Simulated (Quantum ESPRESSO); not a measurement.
# MnCo (Pm-3m) in Quantum ESPRESSO: a series of runs

The runs below take MnCo through single point, with PBEsol.

Program: Quantum ESPRESSO 7.5. These are calculated values, not measurements. Logs are shortened: lines on timing, memory, paths and dates and some standing lists are left out, and cuts for length are marked.

**1. The crystal as given**

The structure is cubic, space group Pm-3m (No. 221). Conventional cell: a = 2.854 Å, b = 2.854 Å, c = 2.854 Å, α = 90.00°, β = 90.00°, γ = 90.00°. Co (site symmetry m-3m) is surrounded by 8 Mn at 2.47 Å. Around Mn (site symmetry m-3m) lie 8 Co at 2.47 Å.

The cell comes from a database or a generator and needn't be the stable form of this composition.

**2. Single point, PBEsol**

Contents of pw.in:

```
&CONTROL
  calculation = 'scf'
  prefix = 'pwscf'
  outdir = './tmp'
  pseudo_dir = './pseudo'
  tprnfor = .true.
  tstress = .true.
  disk_io = 'nowf'
/
&SYSTEM
  ibrav = 0
  nat = 2
  ntyp = 2
  ecutwfc = 56
  ecutrho = 448
  nbnd = 24
  occupations = 'smearing'
  smearing = 'fd'
  degauss = 0.00367493
/
&ELECTRONS
  conv_thr = 4d-10
  electron_maxstep = 120
  mixing_beta = 0.5
/
ATOMIC_SPECIES
Co    58.9332 co_pbesol_v1.2.uspp.F.UPF
Mn    54.9380 mn_pbesol_v1.5.uspp.F.UPF
CELL_PARAMETERS angstrom
   2.8536000000    0.0000000000    0.0000000000
   0.0000000000    2.8536000000    0.0000000000
   0.0000000000    0.0000000000    2.8536000000
ATOMIC_POSITIONS angstrom
Co     1.4268000000    1.4268000000    1.4268000000
Mn     0.0000000000    0.0000000000    0.0000000000
K_POINTS automatic
9 9 9 0 0 0
```

Potentials or basis: GBRV 1.5 PBEsol.

Run with:

```
OMP_NUM_THREADS=1 mpirun -n 2 pw.x -nk 2 -in pw.in > pw.out
```

pw.out:

```text
This program is part of the open-source Quantum ESPRESSO suite
     for quantum simulation of materials; please cite
[... 13 lines left out ...]
     --------------------
     sticks:   dense  smooth     PW     G-vecs:    dense   smooth      PW
     Sum        1041     517    161                25173     8829    1551

     Using Slab Decomposition

     bravais-lattice index     =            0
     lattice parameter (alat)  =       5.3925  a.u.
     unit-cell volume          =     156.8108 (a.u.)^3
     number of atoms/cell      =            2
     number of atomic types    =            2
     number of electrons       =        32.00
     number of Kohn-Sham states=           24
     kinetic-energy cutoff     =      56.0000  Ry
     charge density cutoff     =     448.0000  Ry
     scf convergence threshold =      4.0E-10
     mixing beta               =       0.5000
     number of iterations used =            8  plain     mixing
     Exchange-correlation= SLA  PW   PSX  PSC
                           (   1   4  10   8   0   0   0)

     celldm(1)=   5.392522  celldm(2)=   0.000000  celldm(3)=   0.000000
     celldm(4)=   0.000000  celldm(5)=   0.000000  celldm(6)=   0.000000

     crystal axes: (cart. coord. in units of alat)
               a(1) = (   1.000000   0.000000   0.000000 )
               a(2) = (   0.000000   1.000000   0.000000 )
               a(3) = (   0.000000   0.000000   1.000000 )

     reciprocal axes: (cart. coord. in units 2 pi/alat)
               b(1) = (  1.000000  0.000000  0.000000 )
               b(2) = (  0.000000  1.000000  0.000000 )
               b(3) = (  0.000000  0.000000  1.000000 )

     PseudoPot. # 1 for Co read from file:
     co_pbesol_v1.2.uspp.F.UPF
     Pseudo is Ultrasoft + core correction, Zval = 17.0
     Generated by new atomic code, or converted to UPF format
     Using radial grid of  863 points,  6 beta functions with:
                l(1) =   0
                l(2) =   0
                l(3) =   1
                l(4) =   1
                l(5) =   2
                l(6) =   2
     Q(r) pseudized with  8 coefficients,  rinner =    1.200   1.200   1.200
                                                       1.200   1.200

     PseudoPot. # 2 for Mn read from file:
     mn_pbesol_v1.5.uspp.F.UPF
     Pseudo is Ultrasoft + core correction, Zval = 15.0
     Generated by new atomic code, or converted to UPF format
     Using radial grid of  859 points,  6 beta functions with:
                l(1) =   0
                l(2) =   0
                l(3) =   1
                l(4) =   1
                l(5) =   2
                l(6) =   2
     Q(r) pseudized with  8 coefficients,  rinner =    0.950   0.950   0.950
                                                       0.950   0.950

     atomic species   valence    mass     pseudopotential
     Co               17.00    58.93320     Co( 1.00)
     Mn               15.00    54.93800     Mn( 1.00)

     48 Sym. Ops., with inversion, found

   Cartesian axes

     site n.     atom                  positions (alat units)
         1        Co     tau(   1) = (   0.5000000   0.5000000   0.5000000  )
         2        Mn     tau(   2) = (   0.0000000   0.0000000   0.0000000  )

     number of k points=    35  Fermi-Dirac smearing, width (Ry)=  0.0037
                       cart. coord. in units 2pi/alat
        k(    1) = (   0.0000000   0.0000000   0.0000000), wk =   0.0027435
        k(    2) = (   0.0000000   0.0000000   0.1111111), wk =   0.0164609
        k(    3) = (   0.0000000   0.0000000   0.2222222), wk =   0.0164609
        k(    4) = (   0.0000000   0.0000000   0.3333333), wk =   0.0164609
        k(    5) = (   0.0000000   0.0000000   0.4444444), wk =   0.0164609
        k(    6) = (   0.0000000   0.1111111   0.1111111), wk =   0.0329218
[... 27 lines left out ...]
        k(   34) = (   0.3333333   0.4444444   0.4444444), wk =   0.0658436
        k(   35) = (   0.4444444   0.4444444   0.4444444), wk =   0.0219479

     Dense  grid:    25173 G-vectors     FFT dimensions: (  40,  40,  40)

     Smooth grid:     8829 G-vectors     FFT dimensions: (  25,  25,  25)

     Check: negative core charge=   -0.000043

     Initial potential from superposition of free atoms

     starting charge      30.4999, renormalised to      32.0000
     Starting wfcs are   26 randomized atomic wfcs

     Self-consistent Calculation

     iteration #  1     ecut=    56.00 Ry     beta= 0.50
     Davidson diagonalization with overlap
     ethr =  1.00E-02,  avg # of iterations =  3.4

     total energy              =    -503.58733975 Ry
     estimated scf accuracy    <      11.21770872 Ry

     iteration #  2     ecut=    56.00 Ry     beta= 0.50
     Davidson diagonalization with overlap
     ethr =  1.00E-02,  avg # of iterations =  3.1

     total energy              =    -506.98978910 Ry
     estimated scf accuracy    <      33.04002815 Ry

     iteration #  3     ecut=    56.00 Ry     beta= 0.50
     Davidson diagonalization with overlap
     ethr =  1.00E-02,  avg # of iterations =  2.1

     total energy              =    -508.84634905 Ry
     estimated scf accuracy    <       2.29342726 Ry

     iteration #  4     ecut=    56.00 Ry     beta= 0.50
     Davidson diagonalization with overlap
     ethr =  7.17E-03,  avg # of iterations =  1.8

     total energy              =    -509.29421320 Ry
     estimated scf accuracy    <       5.14501495 Ry

     iteration #  5     ecut=    56.00 Ry     beta= 0.50
     Davidson diagonalization with overlap
     ethr =  7.17E-03,  avg # of iterations =  1.1

     total energy              =    -509.34219531 Ry
     estimated scf accuracy    <       1.66061771 Ry

     iteration #  6     ecut=    56.00 Ry     beta= 0.50
     Davidson diagonalization with overlap
     ethr =  5.19E-03,  avg # of iterations =  1.0

     total energy              =    -509.15959264 Ry
     estimated scf accuracy    <       1.42538888 Ry

     iteration #  7     ecut=    56.00 Ry     beta= 0.50
     Davidson diagonalization with overlap
     ethr =  4.45E-03,  avg # of iterations =  1.1
[... 67 lines left out ...]
     iteration # 17     ecut=    56.00 Ry     beta= 0.50
     Davidson diagonalization with overlap
     ethr =  1.18E-08,  avg # of iterations =  2.2

     total energy              =    -509.28137892 Ry
     estimated scf accuracy    <       0.00009554 Ry

     iteration # 18     ecut=    56.00 Ry     beta= 0.50
     Davidson diagonalization with overlap
     ethr =  1.18E-08,  avg # of iterations =  2.0

     total energy              =    -509.28138248 Ry
     estimated scf accuracy    <       0.00000009 Ry

     iteration # 19     ecut=    56.00 Ry     beta= 0.50
     Davidson diagonalization with overlap
     ethr =  2.68E-10,  avg # of iterations =  2.0

     total energy              =    -509.28138250 Ry
     estimated scf accuracy    <       0.00000005 Ry

     iteration # 20     ecut=    56.00 Ry     beta= 0.50
     Davidson diagonalization with overlap
     ethr =  1.42E-10,  avg # of iterations =  1.0

     total energy              =    -509.28138250 Ry
     estimated scf accuracy    <          8.3E-10 Ry

     iteration # 21     ecut=    56.00 Ry     beta= 0.50
     Davidson diagonalization with overlap
     ethr =  2.58E-12,  avg # of iterations =  2.0

     End of self-consistent calculation

          k = 0.0000 0.0000 0.0000 (  1141 PWs)   bands (ev):

   -77.1051 -61.4353 -40.5106 -40.5106 -40.5106 -30.2564 -30.2564 -30.2564
     9.1501  13.5231  13.5231  15.9728  15.9728  15.9728  17.5945  17.5945
    18.6515  18.6515  18.6515  27.2118  27.2118  27.2118  33.3319  33.3319

          k = 0.0000 0.0000 0.1111 (  1117 PWs)   bands (ev):

   -77.1048 -61.4344 -40.5150 -40.5101 -40.5101 -30.2687 -30.2557 -30.2557
     9.4027  13.6225  13.6373  15.9655  15.9655  16.0382  17.4706  17.6424
    18.4167  18.4167  18.5785  25.7696  27.7152  27.7152  33.3816  34.2726

          k = 0.0000 0.0000 0.2222 (  1113 PWs)   bands (ev):

   -77.1039 -61.4319 -40.5261 -40.5087 -40.5087 -30.2999 -30.2542 -30.2542
    10.1340  13.8487  13.9687  15.9618  15.9618  16.2236  17.1131  17.7673
    17.8710  17.8710  18.3737  23.2124  29.0612  29.0612  33.5397  35.1633

          k = 0.0000 0.0000 0.3333 (  1113 PWs)   bands (ev):

   -77.1029 -61.4291 -40.5388 -40.5072 -40.5072 -30.3353 -30.2524 -30.2524
    11.2525  13.9682  14.4816  16.0017  16.0017  16.4906  16.5680  17.2855
    17.2855  17.9225  18.0846  20.8894  30.9645  30.9645  33.8264  35.6603

          k = 0.0000 0.0000 0.4444 (  1124 PWs)   bands (ev):

   -77.1022 -61.4273 -40.5470 -40.5062 -40.5062 -30.3583 -30.2513 -30.2513
    12.5450  13.5945  15.0944  15.9327  16.0910  16.0910  16.7368  16.8728
    16.8728  17.8239  18.0539  19.4439  33.2102  33.2102  34.2057  35.6854

          k = 0.0000 0.1111 0.1111 (  1119 PWs)   bands (ev):

   -77.1044 -61.4334 -40.5150 -40.5141 -40.5096 -30.2691 -30.2668 -30.2551
     9.6501  13.7292  13.7386  15.8372  15.9419  16.2142  17.4621  17.6073
    18.0693  18.1848  18.6734  25.8900  26.5440  28.1727  33.8397  35.0892

          k = 0.0000 0.1111 0.2222 (  1114 PWs)   bands (ev):

   -77.1035 -61.4309 -40.5258 -40.5133 -40.5083 -30.2988 -30.2659 -30.2534
    10.3637  13.9490  14.0534  15.7422  15.8939  16.4353  17.2099  17.5489
    17.6638  17.7256  18.5878  23.5175  27.4682  29.4257  34.1052  36.3760

          k = 0.0000 0.1111 0.3333 (  1114 PWs)   bands (ev):

   -77.1025 -61.4280 -40.5386 -40.5120 -40.5068 -30.3337 -30.2637 -30.2515
    11.4451  14.0516  14.5248  15.7388  15.8374  16.4732  16.8160  17.1933
    17.2679  17.9020  18.3403  21.1268  29.0270  31.2441  34.3494  34.9201
[... 133 lines left out ...]
          k = 0.2222 0.4444 0.4444 (  1103 PWs)   bands (ev):

   -77.0982 -61.4148 -40.5443 -40.5443 -40.5192 -30.3404 -30.3401 -30.2832
    13.7815  13.9425  14.7989  14.8244  16.0217  16.0538  17.3804  17.3901
    17.9197  18.3566  21.0206  21.6964  25.3266  26.1967  30.6489  32.0575

          k = 0.3333 0.3333 0.3333 (  1112 PWs)   bands (ev):

   -77.0985 -61.4157 -40.5350 -40.5343 -40.5343 -30.3192 -30.3192 -30.3189
    14.0964  14.5082  14.8767  14.8767  15.0902  15.0902  17.4754  17.4754
    18.0531  18.0531  20.2383  24.6041  24.6041  26.9077  30.6133  30.6133

          k = 0.3333 0.3333 0.4444 (  1097 PWs)   bands (ev):

   -77.0979 -61.4138 -40.5433 -40.5341 -40.5331 -30.3403 -30.3182 -30.3167
    14.3189  14.3867  14.8373  14.9313  15.1047  15.3785  17.3978  17.4121
    18.0207  18.2820  21.3305  22.8121  26.4240  27.4627  28.4327  29.2610

          k = 0.3333 0.4444 0.4444 (  1099 PWs)   bands (ev):

   -77.0973 -61.4118 -40.5423 -40.5423 -40.5324 -30.3387 -30.3387 -30.3162
    14.3919  14.4522  14.7506  14.8217  15.3733  15.4581  17.3467  17.3820
    18.1636  18.3574  22.4959  23.4629  25.5493  26.6581  28.2909  29.7566

          k = 0.4444 0.4444 0.4444 (  1082 PWs)   bands (ev):

   -77.0966 -61.4099 -40.5412 -40.5409 -40.5409 -30.3378 -30.3378 -30.3375
    14.6343  14.7969  14.7969  15.0414  15.0479  15.0479  17.3394  17.3394
    18.3647  18.3647  23.9913  25.4047  25.4047  26.8163  27.5336  27.5336

     the Fermi energy is    17.5767 ev

!    total energy              =    -509.28138250 Ry
     estimated scf accuracy    <          9.0E-11 Ry
     smearing contrib. (-TS)   =      -0.00422123 Ry
     internal energy E=F+TS    =    -509.27716127 Ry

     The total energy is F=E-TS. E is the sum of the following terms:
     one-electron contribution =    -246.04347592 Ry
     hartree contribution      =     141.45284230 Ry
     xc contribution           =     -58.39993175 Ry
     ewald contribution        =    -346.28659590 Ry

     convergence has been achieved in  21 iterations

     Forces acting on atoms (cartesian axes, Ry/au):

     atom    1 type  1   force =     0.00000000    0.00000000    0.00000000
     atom    2 type  2   force =     0.00000000    0.00000000    0.00000000

     Total force =     0.000000     Total SCF correction =     0.000000

     Computing stress (Cartesian axis) and pressure

          total   stress  (Ry/bohr**3)                   (kbar)     P=     -261.92
  -0.00178047   0.00000000   0.00000000         -261.92        0.00        0.00
   0.00000000  -0.00178047   0.00000000            0.00     -261.92        0.00
   0.00000000   0.00000000  -0.00178047            0.00        0.00     -261.92

=------------------------------------------------------------------------------=
   JOB DONE.
=------------------------------------------------------------------------------=
```

Wall time 14 s (2 MPI ranks of Intel Xeon Platinum 8375C at 2.90GHz (Ice Lake), shared host); peak memory 0.2 GiB.

What came out:

```yaml
Free_energy: -6929.1262 eV
Pressure: -26.2 GPa
Band_gap_on_the_k_mesh: none (metal or under the smearing width)
```

Levels at points of the mesh, in eV from the Fermi level:
```
           k point  band 13  band 14  band 15  band 16  band 17  band 18  band 19  band 20
(0.00, 0.00, 0.00)    -1.60    -1.60     0.02     0.02     1.07     1.07     1.07     9.64
```

Caveat: the run has no spin polarisation. Spin polarisation is off, so any magnetic state and its effect on volume and gap are missing.

[end of part 1 of 3]
